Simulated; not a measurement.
# C2H6ClInO2: a spread of methods and bases, part 2 of 2

Gaussian basis; the settings change from run to run. The steps go on from the part before.

### Step 7. PBE-QIDH/x2c-TZVPPall

Options: atoms shaken by 0.08 Å, a grid of angular degree 11.

in.yaml

```yaml
crystal:
  periodic: [false, false, false]
  atoms:
    - {symbol: C, position_ang: [-0.428417, -1.096611, 2.167174]}
    - {symbol: O, position_ang: [-0.079466, -2.047899, 1.061317]}
    - {symbol: In, position_ang: [0.014727, -0.967864, -0.530416]}
    - {symbol: Cl, position_ang: [0.547621, -2.105153, -2.502625]}
    - {symbol: O, position_ang: [0.203108, 1.126291, -0.504386]}
    - {symbol: C, position_ang: [0.303702, 1.815670, -1.669129]}
    - {symbol: H, position_ang: [-0.719970, -1.894176, 3.114207]}
    - {symbol: H, position_ang: [-1.575965, -0.606914, 2.188361]}
    - {symbol: H, position_ang: [0.279407, -0.697204, 2.637920]}
    - {symbol: H, position_ang: [1.426911, 1.996683, -1.664155]}
    - {symbol: H, position_ang: [0.156771, 1.369151, -2.695338]}
    - {symbol: H, position_ang: [-0.038563, 2.792756, -1.618655]}
basis:
  gaussian: {orbitals: x2c-TZVPPall, final_grid: {core_spheres: 5, valence_spheres: 4, degree: 11}}
hamiltonian: {xc: {name: PBE-QIDH}}
output: {forces: true}
```

Launch:

```console
$ dft run in.yaml --threads 4 --pin off --events-out ev --progress --plain --max-ram 11315MiB
```

Log, cut to the lines that bear on the results:

```text
Functional definition: PBE-QIDH
  name "PBE-QIDH"
  cite "Brémond, Sancho-García, Pérez-Jiménez & Adamo, J. Chem. Phys. 141, 031101 (2014) doi:10.1063/1.4890314"
  cite "Perdew, Burke & Ernzerhof, Phys. Rev. Lett. 77, 3865 (1996) doi:10.1103/PhysRevLett.77.3865"
[...]
2079 factors; integrals over basis functions are off by at most 1.1e-3 eV
[...]
mean field -178810.43625034 eV, -6571.1623301330 hartree, gradient 3.5e-6 eV, S^2 0.000000; 0 other end points of the search recorded, 0 dependent functions left out
27 core orbitals not correlated: weight in the atoms' cores, before any rotation towards them, 1.000 or more for the frozen orbitals, at most 0.000 for the correlated occupied ones
reference -178810.43626359 eV, -6571.1623306202 hartree; 23, 23 occupied and 260, 260 virtual orbitals, 2079 factors
second order -40.76361493 eV of doubles, -0.00000000 eV of singles
[...]
Atom 2 at     0.014727    -0.967864    -0.530416 Å, force     0.721685     2.087003    -1.434428 eV/Å
Atom 3 at     0.547621    -2.105153    -2.502625 Å, force    -0.205458     0.365591     0.359664 eV/Å
Atom 4 at     0.203108     1.126291    -0.504386 Å, force    -2.004977    -3.638362     1.355956 eV/Å
Atom 5 at     0.303702     1.815670    -1.669129 Å, force     4.844598    -0.504983    -1.953173 eV/Å
Atom 6 at    -0.719970    -1.894176     3.114207 Å, force     0.670768     1.800839    -2.532702 eV/Å
Atom 7 at    -1.575965    -0.606914     2.188361 Å, force     3.682769    -0.692915    -0.872713 eV/Å
Atom 8 at     0.279407    -0.697204     2.637920 Å, force     6.096114     4.398678     2.641016 eV/Å
Atom 9 at     1.426911     1.996683    -1.664155 Å, force    -0.852396     0.238048    -0.947877 eV/Å
Atom 10 at     0.156771     1.369151    -2.695338 Å, force    -0.630493     0.019516     1.344552 eV/Å
Atom 11 at    -0.038563     2.792756    -1.618655 Å, force    -1.612686     1.614497     0.175063 eV/Å
Dipole moment:    -0.267680     0.235064     0.279938 e Å
```

Wall time 23 s (4 threads of Arm Neoverse V2, shared host); peak memory 1.3 GiB.

Largest force 12.784 eV/Å, dipole 2.18 D.

### Step 8. revPBE/x2c-TZVPPall

Options: multiplicity 3, D4 dispersion, the search for lower states set to full.

in.yaml

```yaml
crystal:
  periodic: [false, false, false]
  atoms:
    - {symbol: C, position_ang: [-0.515583, -1.214511, 2.307174]}
    - {symbol: O, position_ang: [-0.276384, -1.882407, 1.087778]}
    - {symbol: In, position_ang: [0.082024, -0.885563, -0.562379]}
    - {symbol: Cl, position_ang: [0.456444, -1.996625, -2.549344]}
    - {symbol: O, position_ang: [0.083622, 1.082306, -0.553243]}
    - {symbol: C, position_ang: [0.414872, 1.839975, -1.693720]}
    - {symbol: H, position_ang: [-0.689605, -1.976372, 3.073040]}
    - {symbol: H, position_ang: [-1.400340, -0.567750, 2.268936]}
    - {symbol: H, position_ang: [0.335969, -0.602898, 2.628735]}
    - {symbol: H, position_ang: [1.491510, 2.044142, -1.737010]}
    - {symbol: H, position_ang: [0.126369, 1.360246, -2.637066]}
    - {symbol: H, position_ang: [-0.108888, 2.799465, -1.632890]}
basis:
  gaussian: {orbitals: x2c-TZVPPall}
magnetization: {spin_polarized: true, initial_magnetization: 2}
hamiltonian: {xc: {name: revPBE}, dispersion: d4}
scf: {lower_state_search: full}
output: {forces: true}
```

The command is unchanged.

Log, cut to the lines that bear on the results:

```text
Functional definition: revPBE
  name "revPBE"
  cite "Zhang & Yang, Phys. Rev. Lett. 80, 890 (1998) doi:10.1103/PhysRevLett.80.890"
  cite "Perdew, Burke & Ernzerhof, Phys. Rev. Lett. 77, 3865 (1996) doi:10.1103/PhysRevLett.77.3865"
[...]
1866 factors; their error is unknown
[...]
mean field -178854.63552806 eV, -6572.7866236301 hartree, gradient 9.9e-6 eV, S^2 2.003757; 18 other end points of the search recorded, 0 dependent functions left out
[...]
reference -178854.63559461 eV, -6572.7866260758 hartree; 51, 49 occupied and 259, 261 virtual orbitals, 1866 factors
Total energy: -178855.31603424 eV, -6572.8116317708 hartree
Relativity: scalar
Atom 0 at    -0.515583    -1.214511     2.307174 Å, force    -0.396747    -0.854142     0.268123 eV/Å
Atom 1 at    -0.276384    -1.882407     1.087778 Å, force    -0.554161    -1.460056     2.980240 eV/Å
Atom 2 at     0.082024    -0.885563    -0.562379 Å, force     0.458014    -0.885703    -1.335379 eV/Å
Atom 3 at     0.456444    -1.996625    -2.549344 Å, force     0.292006    -0.984530    -1.863593 eV/Å
Atom 4 at     0.083622     1.082306    -0.553243 Å, force     0.119413     3.498209    -0.102706 eV/Å
Atom 5 at     0.414872     1.839975    -1.693720 Å, force    -0.573012    -0.004122    -0.022680 eV/Å
Atom 6 at    -0.689605    -1.976372     3.073040 Å, force     0.035237    -0.087975     0.288641 eV/Å
Atom 7 at    -1.400340    -0.567750     2.268936 Å, force    -0.134673     0.337484    -0.163564 eV/Å
Atom 8 at     0.335969    -0.602898     2.628735 Å, force     0.307537     0.249341    -0.078991 eV/Å
Atom 9 at     1.491510     2.044142    -1.737010 Å, force     0.356319     0.092076     0.100424 eV/Å
Atom 10 at     0.126369     1.360246    -2.637066 Å, force     0.050567    -0.300207    -0.179243 eV/Å
Atom 11 at    -0.108888     2.799465    -1.632890 Å, force     0.039499     0.399624     0.108728 eV/Å
Dipole moment:    -0.097822     0.658319     0.521405 e Å
```

Run time: 47 s. Hardware: 4 threads of Arm Neoverse V2, shared host; peak memory 1.3 GiB.

Largest force 3.502 eV/Å, dipole 4.06 D, ⟨S²⟩ 2.004.

### Step 9. wB97M-V/ANO-RCC-VTZP

This run has atoms shaken by 0.15 Å.

in.yaml

```yaml
crystal:
  periodic: [false, false, false]
  atoms:
    - {symbol: C, position_ang: [-0.543544, -1.019586, 2.335987]}
    - {symbol: O, position_ang: [-0.217295, -1.757924, 1.041907]}
    - {symbol: In, position_ang: [0.058625, -0.939640, -0.589493]}
    - {symbol: Cl, position_ang: [0.862738, -1.822736, -2.485473]}
    - {symbol: O, position_ang: [-0.034482, 0.977078, -0.555439]}
    - {symbol: C, position_ang: [0.217678, 1.606495, -1.727328]}
    - {symbol: H, position_ang: [-0.665068, -2.142237, 2.850695]}
    - {symbol: H, position_ang: [-1.207085, -0.569468, 2.278863]}
    - {symbol: H, position_ang: [0.576951, -0.651388, 2.563964]}
    - {symbol: H, position_ang: [1.517186, 2.257069, -1.718899]}
    - {symbol: H, position_ang: [0.191366, 1.465481, -2.479882]}
    - {symbol: H, position_ang: [0.016549, 2.724277, -1.712995]}
basis:
  gaussian: {orbitals: ANO-RCC-VTZP}
hamiltonian: {xc: {name: wB97M-V}}
output: {forces: true}
```

The command is unchanged.

Log, cut to the lines that bear on the results:

```text
Functional definition: wB97M-V
  name "wB97M-V"
  cite "Mardirossian & Head-Gordon, J. Chem. Phys. 144, 214110 (2016) doi:10.1063/1.4952647"
  cite "Becke, J. Chem. Phys. 107, 8554 (1997) doi:10.1063/1.475007"
  cite "Vydrov & Van Voorhis, J. Chem. Phys. 133, 244103 (2010) doi:10.1063/1.3521275"
  # Of w^i u^j: cxij and so on, Table III.
[...]
  gx(w, u) = 1 - cx + cx01*u + cx10*w
  gss(w, u) = css00 + css04*u^4 + css10*w + css20*w^2 + css43*w^4*u^3
  gos(w, u) = cos00 + cos10*w + (cos20 + cos21*u)*w^2 + (cos60 + cos61*u)*w^6
[...]
      + integral(e_c_pw_mod_opposite_spin*gos(b97_w_opposite, b97_u_opposite)) + vv10(b, c)
2241 factors; their error is unknown
498 factors; integrals over basis functions are off by at most 8.5e-6 eV
[...]
Atom 2 at     0.058625    -0.939640    -0.589493 Å, force     0.445083    -0.013502    -1.547160 eV/Å
Atom 3 at     0.862738    -1.822736    -2.485473 Å, force     0.269513    -0.493172    -0.942738 eV/Å
Atom 4 at    -0.034482     0.977078    -0.555439 Å, force    -0.692000     0.654224    -0.634132 eV/Å
Atom 5 at     0.217678     1.606495    -1.727328 Å, force     6.108129    13.277620    29.121190 eV/Å
Atom 6 at    -0.665068    -2.142237     2.850695 Å, force    -0.166600     3.767080     0.028993 eV/Å
Atom 7 at    -1.207085    -0.569468     2.278863 Å, force   -18.868115    13.519486    -1.338824 eV/Å
Atom 8 at     0.576951    -0.651388     2.563964 Å, force    -3.329596     0.013251     0.337236 eV/Å
Atom 9 at     1.517186     2.257069    -1.718899 Å, force    -2.332829    -2.529513    -0.020989 eV/Å
Atom 10 at     0.191366     1.465481    -2.479882 Å, force    -1.805702    -8.198643   -29.274498 eV/Å
Atom 11 at     0.016549     2.724277    -1.712995 Å, force    -1.447069    -1.138128     0.538958 eV/Å
Dipole moment:    -0.303016    -0.022023     0.294016 e Å
```

Wall time 44 s (4 threads of Arm Neoverse V2, shared host); peak memory 2.4 GiB.

Largest force 32.583 eV/Å, dipole 2.03 D.

### Step 10. revPBE/ANO-RCC-VTZP

This run has D4 dispersion, the search for lower states set to off.

in.yaml

```yaml
crystal:
  periodic: [false, false, false]
  atoms:
    - {symbol: C, position_ang: [-0.515583, -1.214511, 2.307174]}
    - {symbol: O, position_ang: [-0.276384, -1.882407, 1.087778]}
    - {symbol: In, position_ang: [0.082024, -0.885563, -0.562379]}
    - {symbol: Cl, position_ang: [0.456444, -1.996625, -2.549344]}
    - {symbol: O, position_ang: [0.083622, 1.082306, -0.553243]}
    - {symbol: C, position_ang: [0.414872, 1.839975, -1.693720]}
    - {symbol: H, position_ang: [-0.689605, -1.976372, 3.073040]}
    - {symbol: H, position_ang: [-1.400340, -0.567750, 2.268936]}
    - {symbol: H, position_ang: [0.335969, -0.602898, 2.628735]}
    - {symbol: H, position_ang: [1.491510, 2.044142, -1.737010]}
    - {symbol: H, position_ang: [0.126369, 1.360246, -2.637066]}
    - {symbol: H, position_ang: [-0.108888, 2.799465, -1.632890]}
basis:
  gaussian: {orbitals: ANO-RCC-VTZP}
hamiltonian: {xc: {name: revPBE}, dispersion: d4}
scf: {lower_state_search: off}
```

The command is unchanged.

Log, cut to the lines that bear on the results:

```text
Functional definition: revPBE
  name "revPBE"
  cite "Zhang & Yang, Phys. Rev. Lett. 80, 890 (1998) doi:10.1103/PhysRevLett.80.890"
  cite "Perdew, Burke & Ernzerhof, Phys. Rev. Lett. 77, 3865 (1996) doi:10.1103/PhysRevLett.77.3865"
[...]
2147 factors; their error is unknown
[...]
mean field -178855.28730980 eV, -6572.8105761672 hartree, gradient 1.6e-6 eV, S^2 0.000000; 0 other end points of the search recorded, 0 dependent functions left out
reference -178855.28744077 eV, -6572.8105809802 hartree; 50, 50 occupied and 256, 256 virtual orbitals, 2147 factors
Total energy: -178855.96788039 eV, -6572.8355866752 hartree
Relativity: scalar
Checks for a lower state left out: stability, starts, cluster_reference, orbital_swaps, neighbouring_geometries, increment
```

It took 5.5 s on 4 threads of Arm Neoverse V2, shared host; peak memory 0.8 GiB.

### Step 11. The runs in one table

| level | charge | multiplicity | geometry | functions | energy (eV) | time |
| --- | --- | --- | --- | --- | --- | --- |
| wB97/def2-mTZVP | 0 | 1 | relaxed | 162 | -23965.981 | 1 s |
| LC-wPBE/STO-3G | 0 | 1 | relaxed | 62 | -173240.836 | 1.2 s |
| PBE/def2-TZVPD | 0 | 1 | relaxed | 310 | -23954.754 | 20 s |
| r2SCAN50/def2-TZVPD | 0 | 1 | shaken | 310 | -23957.997 | 7.5 s |
| r2SCAN/def2-TZVPP | 0 | 1 | relaxed, point charge | 300 | -23964.990 | 6 s |
| PBE-QIDH/x2c-TZVPPall | 0 | 1 | shaken | 310 | -178824.024 | 23 s |
| revPBE/x2c-TZVPPall | 0 | 3 | relaxed | 310 | -178855.316 | 47 s |
| wB97M-V/ANO-RCC-VTZP | 0 | 1 | shaken | 306 | -178839.503 | 44 s |
| revPBE/ANO-RCC-VTZP | 0 | 1 | relaxed | 306 | -178855.968 | 5.5 s |

### Step 12. Results

What follows sums up all 2 parts.

| quantity | value |
| --- | --- |
| runs | 9 |
| quickest | wB97/def2-mTZVP, 1 s |
| slowest | revPBE/x2c-TZVPPall, 47 s |
| spread of total energies, same state and geometry | 154901.2 eV |

In words: Run time spans a factor of 47, from wB97/def2-mTZVP to revPBE/x2c-TZVPPall. The jobs differ in tasks and options as well as level. Total energies at one charge and spin differ by 154901 eV between levels, so only differences within one level mean anything. At the PBE0-D4/def2-TZVP geometry and in the same state, runs without warnings or point charges leave forces up to 3.23 eV/Å (LC-wPBE/STO-3G), against 32.6 eV/Å where the atoms were moved.
